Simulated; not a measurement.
# Cu on Pd (Palladium) (111), part 2 of 4

The task, for Pd (Palladium): cut and relax a (111) slab, then compare the adsorption sites of Cu.

DFT PBE+D3(BJ), scalar-relativistic, plane waves, PAW. The steps go on from the part before.

## (4) Start: Cu, top (Pd)

File input.yaml:

```yaml
crystal:
  lattice:
    - [2.75027239, 0.0, 0.0]
    - [-1.375136195, 2.3818057571, 0.0]
    - [0.0, 0.0, 25.7367640092]
  atoms:
    - { symbol: Pd, position: [0.6666666667, 0.3333333333, 0.3302668508] }
    - { symbol: Pd, position: [0.3333333333, 0.6666666667, 0.4175190012] }
    - { symbol: Pd, position: [0.0, 0.0, 0.5046259866] }
    - { symbol: Pd, position: [0.6666666667, 0.3333333333, 0.5928705525] }
    - { symbol: Cu, position: [0.6666666667, 0.3333333333, 0.6985559448] }
basis:
  ecutwfc: 420
kpoints:
  mp_grid: { grid: [12, 12, 1] }
hamiltonian:
  xc: pbe
  dispersion: d3bj
scf:
  occupations: { method: gaussian, width: 0.1 }
output:
  forces: true
  eigenvalues: true
  write_density: true
  write_potential: true
  elf: true
  volumetric_format: npy
relax:
  adjacent_minimum: "off"
  f_tol: 0.03
  max_steps: 70
  constraints: [{ sites: [0, 1] }]
efield:
  axis: 3
  dipole_correction: true
```

On the command line:

```sh
> dft run input.yaml --threads 2 --pin off --max-ram 5120MiB --backend cpu --events-out ev --progress --plain --runs-dir out
```

The log of the run:

```text
Warning: RAYON_NUM_THREADS=2 ignored (pool sized by the plan → 2); use --threads N
Engine: dft, aarch64-unknown-linux-gnu
Pseudopotentials: kind: paw
Pseudopotential: Pd, paw, valence charge 18, recommended cutoff 420 eV (normal), Pd.paw
Pseudopotential: Cu, paw, valence charge 19, recommended cutoff 420 eV (normal), Cu.paw
Functional definition: PBE
  parameter kappa = 0.804
  parameter beta = 0.06672455060314922
  exchange = pbe_x(kappa = kappa, mu = beta*pi^2/3)
  correlation = pbe_c(beta = beta)
Crystal: 5 atoms, lattice volume = 168.592 Å³
Basis set: ecut = 420 eV, 3321 PW (Γ), exchange–correlation on 40×40×360 points (8 copies of the dense FFT grid, shifted against one another)
Bands: 55, of which v1, the nominal top of the filled ones, is band 46 counted from 1 (45 counted from 0)
Symmetry: 6 space group operations
Space group: P3m1 (ITA 156), of the structure as read, at distance tolerance 5.5e-5 Å
k-points: 19 of 144 (time reversal used)
Non-local potential: Pd, projectors of the file, l = 0: 2, l = 1: 2, l = 2: 2, l = 3: 1
Non-local potential: Cu, projectors of the file, l = 0: 3, l = 1: 2, l = 2: 3, l = 3: 1
PAW form: soft (Blöchl's): semilocal exchange-correlation on the pseudo side does not see the compensation charge
PAW one-centre angular grid: Pd, 590 points (default); XC on 64 Gauss nodes
PAW one-centre angular grid: Cu, 590 points (default); XC on 64 Gauss nodes
Initial density: superposition of atomic densities (neutral atoms: chi_scale 0, normalization atom), corrected by the library's trained network
Initial wavefunctions: pseudopotential atomic-orbital guess
Functional: x = pbe(κ = 0.804, μ = 0.2195149727645171), c = pbe(β = 0.06672455060314922)
SCF iter   1: F=—  HF=-34517.454553 eV  |F-HF|=—  |Δ(HF+E_count)|=         —  Δρ=1.01e-2  dr2=1.44e0  ethr=1.77e-3  p=0.016 e·Å  D=1.66e-2 V/Å  ΔV_dip=-0.43 eV  dr2_dipole=2.75e-2  V_vac-E_F(+/−)=4.48/4.91 eV  ⟨swp⟩=7.7  Hψ=4329  notcnv=0  defer=9
efield: sawtooth ramp at fractional position 0.9644 (placed from the atoms, in the widest stretch of the axis that holds none; the zero of the levels goes with the place), width 0.1000; the density the first Hamiltonian is built on has a dipole p = 0.016 e·Å; the dipole correction subtracts the counter field D = 1.66e-2 V/Å, which shifts the + side's vacuum level by -0.43 eV against the − side's; the planar-averaged density in the ramp window peaks in size at 7.5e-5 e/Å³
preconditioner: auto → LDOS  [metal: Δε(μ)=0.017 eV  Ē_g=7.041 eV  σ=0.100 eV  W_gap=0.10  n_scr=20 (ndim 8)  ℏωp=20.4 eV  f_vac=0.511  D(μ)=10.59/eV (n_scr^D=128)  β→1.0]
SCF iter   2: F=—  HF=-34517.438739 eV  |F-HF|=—  |Δ(HF+E_count)|=   1.58e-2  Δρ=5.83e-3  dr2=1.96e-1  ethr=1.58e-3  p=0.021 e·Å  D=2.25e-2 V/Å  ΔV_dip=-0.58 eV  dr2_dipole=9.33e-3  V_vac-E_F(+/−)=4.56/5.14 eV  ⟨swp⟩=1.8  Hψ=1258  notcnv=0  defer=37
SCF iter   3: F=—  HF=-34517.439721 eV  |F-HF|=—  |Δ(HF+E_count)|=   9.82e-4  Δρ=4.89e-3  dr2=8.84e-2  ethr=2.16e-4  p=0.018 e·Å  D=1.94e-2 V/Å  ΔV_dip=-0.50 eV  dr2_dipole=2.90e-3  V_vac-E_F(+/−)=4.61/5.11 eV  ⟨swp⟩=2.0  Hψ=1405  notcnv=0  defer=49
SCF iter   4: F=—  HF=-34517.437145 eV  |F-HF|=—  |Δ(HF+E_count)|=   2.58e-3  Δρ=4.22e-3  dr2=2.59e-2  ethr=9.71e-5  p=0.021 e·Å  D=2.29e-2 V/Å  ΔV_dip=-0.59 eV  dr2_dipole=1.90e-3  V_vac-E_F(+/−)=4.57/5.16 eV  ⟨swp⟩=2.0  Hψ=1395  notcnv=0  defer=49
SCF iter   5: F=—  HF=-34517.434024 eV  |F-HF|=—  |Δ(HF+E_count)|=   3.12e-3  Δρ=9.21e-4  dr2=4.08e-3  ethr=2.84e-5  p=0.021 e·Å  D=2.24e-2 V/Å  ΔV_dip=-0.58 eV  dr2_dipole=9.93e-5  V_vac-E_F(+/−)=4.60/5.17 eV  ⟨swp⟩=2.0  Hψ=1443  notcnv=0  defer=33
SCF iter   6: F=—  HF=-34517.434240 eV  |F-HF|=—  |Δ(HF+E_count)|=   2.16e-4  Δρ=3.99e-4  dr2=1.10e-3  ethr=4.48e-6  p=0.021 e·Å  D=2.25e-2 V/Å  ΔV_dip=-0.58 eV  dr2_dipole=3.51e-5  V_vac-E_F(+/−)=4.60/5.18 eV  ⟨swp⟩=1.5  Hψ=1047  notcnv=0  defer=33
SCF iter   7: F=—  HF=-34517.434257 eV  |F-HF|=—  |Δ(HF+E_count)|=   1.62e-5  Δρ=2.00e-4  dr2=2.01e-4  ethr=1.21e-6  p=0.021 e·Å  D=2.27e-2 V/Å  ΔV_dip=-0.58 eV  dr2_dipole=4.32e-6  V_vac-E_F(+/−)=4.60/5.18 eV  ⟨swp⟩=1.4  Hψ=1047  notcnv=0  defer=33
SCF iter   8: F=—  HF=-34517.434261 eV  |F-HF|=—  |Δ(HF+E_count)|=   3.99e-6  Δρ=8.44e-5  dr2=2.79e-5  ethr=2.21e-7  p=0.021 e·Å  D=2.27e-2 V/Å  ΔV_dip=-0.58 eV  dr2_dipole=1.33e-8  V_vac-E_F(+/−)=4.60/5.18 eV  ⟨swp⟩=1.2  Hψ=996  notcnv=0  defer=33
SCF iter   9: F=-34517.434260 eV  HF=-34517.434264 eV  |F-HF|=3.60e-6  |Δ(HF+E_count)|=   3.29e-6  Δρ=3.58e-5  dr2=5.14e-6  ethr=2.47e-8  p=0.021 e·Å  D=2.27e-2 V/Å  ΔV_dip=-0.58 eV  dr2_dipole=2.31e-10  V_vac-E_F(+/−)=4.60/5.18 eV  ⟨swp⟩=21.4  Hψ=9972  notcnv=0
SCF 1 converged in 9 iterations: F = -34517.434260 eV  dr2 = 5.14e-6
  Residual-converged pass: ⟨swp⟩=1.0  Hψ=1121  notcnv=0  max |occ|·‖R‖ = 7.0e-9 eV (tolerance 1.0e-8 eV)  dr2=5.14e-6  dr2_onsite=1.00e-7  max |Δocc| = 1.4e-10
relax step   1: F+E_penalty+E_count = -34517.43426040 eV  Δ(F+E_penalty+E_count) = +0.000e0 eV  max|allowed force component| = 7.243e-1 eV/Å  Δτ_max = 0.0000 Å  (9 SCF iters, dr2 threshold 2.25e-5 eV, accepted)
[... 14 lines left out ...]
relax step   2: F+E_penalty+E_count = -34517.55301596 eV  Δ(F+E_penalty+E_count) = -1.188e-1 eV  max|allowed force component| = 1.426e-1 eV/Å  Δτ_max = 0.1948 Å  (8 SCF iters, dr2 threshold 3.28e-5 eV, accepted)
[... 16 lines left out ...]
relax step   3: F+E_penalty+E_count = -34517.55786660 eV  Δ(F+E_penalty+E_count) = -4.851e-3 eV  max|allowed force component| = 5.411e-2 eV/Å  Δτ_max = 0.0973 Å  (11 SCF iters, dr2 threshold 1.27e-6 eV, accepted)
[... 12 lines left out ...]
relax step   4: F+E_penalty+E_count = -34517.55858652 eV  Δ(F+E_penalty+E_count) = -7.199e-4 eV  max|allowed force component| = 3.275e-3 eV/Å  Δτ_max = 0.0223 Å  (9 SCF iters, accepted)
WARN: The output density's exchange-correlation potential varies sharply where the density is thin. Do not read a vacuum level from v_tot or v_xc, or from such a field of the output density. On a cell that repeats whose density bears no net charge and no dipole along the vacuum's axis use v_es (v_loc + v_h of the components); under efield.dipole_correction with no amplitude use v_es + v_field, which holds any external_charges[].barrier, or the levels of the report's work_function block, which leave it out; under a non-zero efield.amplitude the vacuum is tilted and has no level; on a cell that repeats and bears such a dipole with no correction it is tilted too, and efield.dipole_correction with no amplitude gives each side of its ramp a level where efield: is served; in a cell that repeats whose density bears a net charge (total_charge, or a fill off its count) it is curved and has none; of a slab under crystal.periodic whose density bears no net charge use v_es, which has a level on each side, short of where the two are joined; of another it falls or rises all the way out and has none; of a slab beside external_charges read slab_vacuum_level instead, which it has where they leave it neutral. The grid or the basis barely resolves most such structure, and the values can differ between equally converged runs; as a rule a tighter scf.convergence.dr2_threshold does not remove it. Where the density itself ripples (under the LDA too) a higher basis.ecutwfc lessens it. The files hold the spikes' plane waves up to the density's cutoff. Files: v_tot_of_output_density and the like, and their columns of v_z.tsv (output.write_potential); v_xc_of_output_density and the like, and their columns of v_comp_z.tsv (output.write_potential_components). Measured: with its Gaussian average of σ = 0.25 Å subtracted twice, the exchange-correlation potential is over 0.1 eV at 6 of the grid points where the equally averaged density (valence and model cores) is under 1e-3 e/Å³, and 0.159 eV at the most among them, at an averaged density of 8.0e-9 e/Å³. The input density's (outcome.potential() and, of a run that writes arrays, v_tot and v_xc) is over 0.1 eV, so measured, at 7 points of its own thin density, 0.127 eV at the most. See output.write_potential in the manual, Limitations
SCF converged after 9 iterations
Free energy (F): -34517.558587 eV
Harris-Foulkes:  -34517.558587 eV  (|F-HF|=9.98e-9)
Internal energy: -34517.514387 eV  (E = F + TS)
E sigma→0 (E₀):  -34517.536487 eV
Entropy (-TS):   -0.044200 eV (-8.840 meV/atom)
Fermi energy:    5.341928 eV
Dipole field:    D = 0.030025 V/Å  (p = 0.027974 e·Å, saw-weighted, corrected)
Work function:   Φ+ = 4.4177 eV   Φ− = 5.1905 eV
Levels:          The Fermi level and band energies are counted from a zero that moves with the ramp; work functions are not
--- Per-component energies (eV) ---
  E_band       = -2136.633874
  E_kinetic    = 2353.776270
  E_local      = -164898.238666  (includes V_loc(G=0)·N_el)
  E_nonlocal   = 1266.132232
  E_hartree    = 80940.664285
  E_xc         = -760.931645
  E_vxc        = -957.426889  (∫ρ·V_xc dr)
  E_paw        = -16670.931012  (= ΣΔE_a)
  E_vpaw       = -1782.609273  (= ΣTr[D̂ρ^β])
  E_aug_tail   = 0.001232  (compensation charges beyond the density's cutoff)
  E_efield     = 0.000420  (sawtooth field / dipole correction)
  E_vefield    = 0.401267  (∫n·V_field dr)
  E_ewald      = 63254.506599
  E_disp       = -2.494101  (pairwise vdW)
  E_smearing   = -0.044200  (= −TS)
  E_closure    = 0.000000  (closes the sum)
  Σ components = -34517.558587   (vs F -34517.558587, Δ=0.00e0)
--- Forces (eV/Å), atoms counted from 1 ---
  atom   1  Pd    -0.00000000    -0.00000000    -0.15998169
  atom   2  Pd     0.00000000     0.00000000     0.15188276
  atom   3  Pd     0.00000000    -0.00000000     0.00327470
  atom   4  Pd     0.00000000     0.00000000     0.00235756
  atom   5  Cu     0.00000000    -0.00000000     0.00250023
  max |Σ_I F_I| component: 3.36e-5 eV/Å
--- Band table (eV; the first three rows and the last of 19) ---
  k-point 0: bands = ["-106.3992", "-78.7545", "-78.7235", "-78.6224", "-78.3864", "-63.7803", "-63.7803", "-63.7706", "-44.5972", "-44.4189", "-44.3137", "-44.3137", "-44.2820", "-44.2820", "-44.2527", "-44.2091", "-44.2091", "-44.0370", "-44.0370", "-43.9291", "-1.4433", "-0.7048", "0.0107", "0.3148", "0.5741", "2.1008", "2.5246", "2.5850", "2.5850", "2.6773", "2.6773", "2.8419", "2.8419", "2.9885", "2.9885", "2.9968", "3.3462", "3.3462", "3.7603", "3.7603", "4.0359", "4.1534", "4.1534", "4.3782", "4.3782", "4.8443", "4.8443", "5.2401", "5.2401", "5.3856", "6.4710", "9.5127", "10.3963", "10.8211", "12.0856"]
[... 3 lines left out ...]
--- Relaxed structure (4 steps of the walk, 4 accepted, 0 SCFs on fresh bases) ---
  F+E_penalty+E_count = -34517.55858652 eV   max|allowed force component| = 3.275e-3 eV/Å
  atoms:
    - { symbol: Pd, position: [0.6666666666666666, 0.3333333333333333, 0.33026685079999996] }
    - { symbol: Pd, position: [0.3333333333333333, 0.6666666666666667, 0.4175190012] }
    - { symbol: Pd, position: [-3.679073080485599e-17, -1.4802973661453342e-17, 0.5048345687619976] }
    - { symbol: Pd, position: [0.6666666666666666, 0.3333333333333333, 0.592929125465253] }
    - { symbol: Cu, position: [0.6666666666666666, 0.3333333333333333, 0.6880710573396812] }
```

Run time: 88 s. Hardware: 2 threads of Arm Neoverse N1, shared host; peak memory 0.49 GiB.

Relaxation path:

| step | energy from step 1 (eV/cell) | largest force component (eV/Å) |
| --- | --- | --- |
| 1 | 0.0000 | 0.7243 |
| 2 | -0.1188 | 0.1426 |
| 3 | -0.1236 | 0.0541 |
| 4 | -0.1243 | 0.0033 |

Step 1 is the start.

This gives work function 4.42 eV (top face), 5.19 eV (bottom face); dipole along +c 0.028 e·Å per cell.

Plane-averaged electrostatic potential energy of an electron across the slab, counted from the Fermi level:

(z (Å), V (eV)): (2.57, 5.19), (2.86, 5.19), (3.43, 5.19), (3.72, 5.19), (4.29, 5.19), (4.58, 5.19), (5.15, 5.18), (5.43, 5.18), (6.01, 5.13), (6.29, 5.06), (6.86, 4.57), (7.15, 3.82), (7.72, -2.45), (8.01, -9.97), (8.58, -18.28), (8.86, -13.26), (9.44, -0.05), (9.72, 0.55), (10.29, -11.33), (10.58, -17.46), (11.15, -12.43), (11.44, -5.00), (12.01, 0.16), (12.30, -4.93), (12.87, -17.95), (13.15, -17.49), (13.73, -4.01), (14.01, 0.49), (14.58, -5.33), (14.87, -12.77), (15.44, -17.17), (15.73, -10.77), (16.30, 1.53), (16.59, 2.35), (17.16, -5.92), (17.44, -12.13), (18.02, -11.60), (18.30, -5.20), (18.87, 2.64), (19.16, 3.56), (19.73, 4.21), (20.02, 4.32), (20.59, 4.39), (20.88, 4.41), (21.45, 4.42), (21.73, 4.42), (22.31, 4.42), (22.59, 4.42), (23.16, 4.42), (23.45, 4.42)

Density in a lattice plane of the grid's cell (edges 2.75 and 25.74 Å, at 0.333 of the third edge), which holds Pd and Cu.

Ten even steps from '0' (0.00 e/Å³) to '9' (26.57 e/Å³):
```
000000
000000
000000
000000
000000
000292
000000
000342
000000
000000
000000
000000
000121
000000
000000
000000
000000
000000
000000
000000
```
Columns run along the first of these edges and rows up along the second, over one cell in 6 and 20 even steps from the bottom left corner. Atoms in the plane (fractional): Pd at (0.67, 0.33), Pd at (0.67, 0.59), Cu at (0.67, 0.69).

ELF in the same plane.

Ten even steps from ' ' (0.00) to '@' (0.64):
```
            
            
            
            
............
::--::==@@==
::::::::::::
++--++%%++##
::::::::::::
++**++::----
::----::::::
==++==::--::
--::--%%####
--::--**##**
            
            
            
            
            
            
```
Columns run along the first of these edges and rows up along the second, over one cell in 6 and 20 even steps from the bottom left corner. Atoms in the plane (fractional): Pd at (0.67, 0.33), Pd at (0.67, 0.59), Cu at (0.67, 0.69).

Both are smooth fields of the valence electrons: close to the nuclei they are not physical.

[end of part 2 of 4]
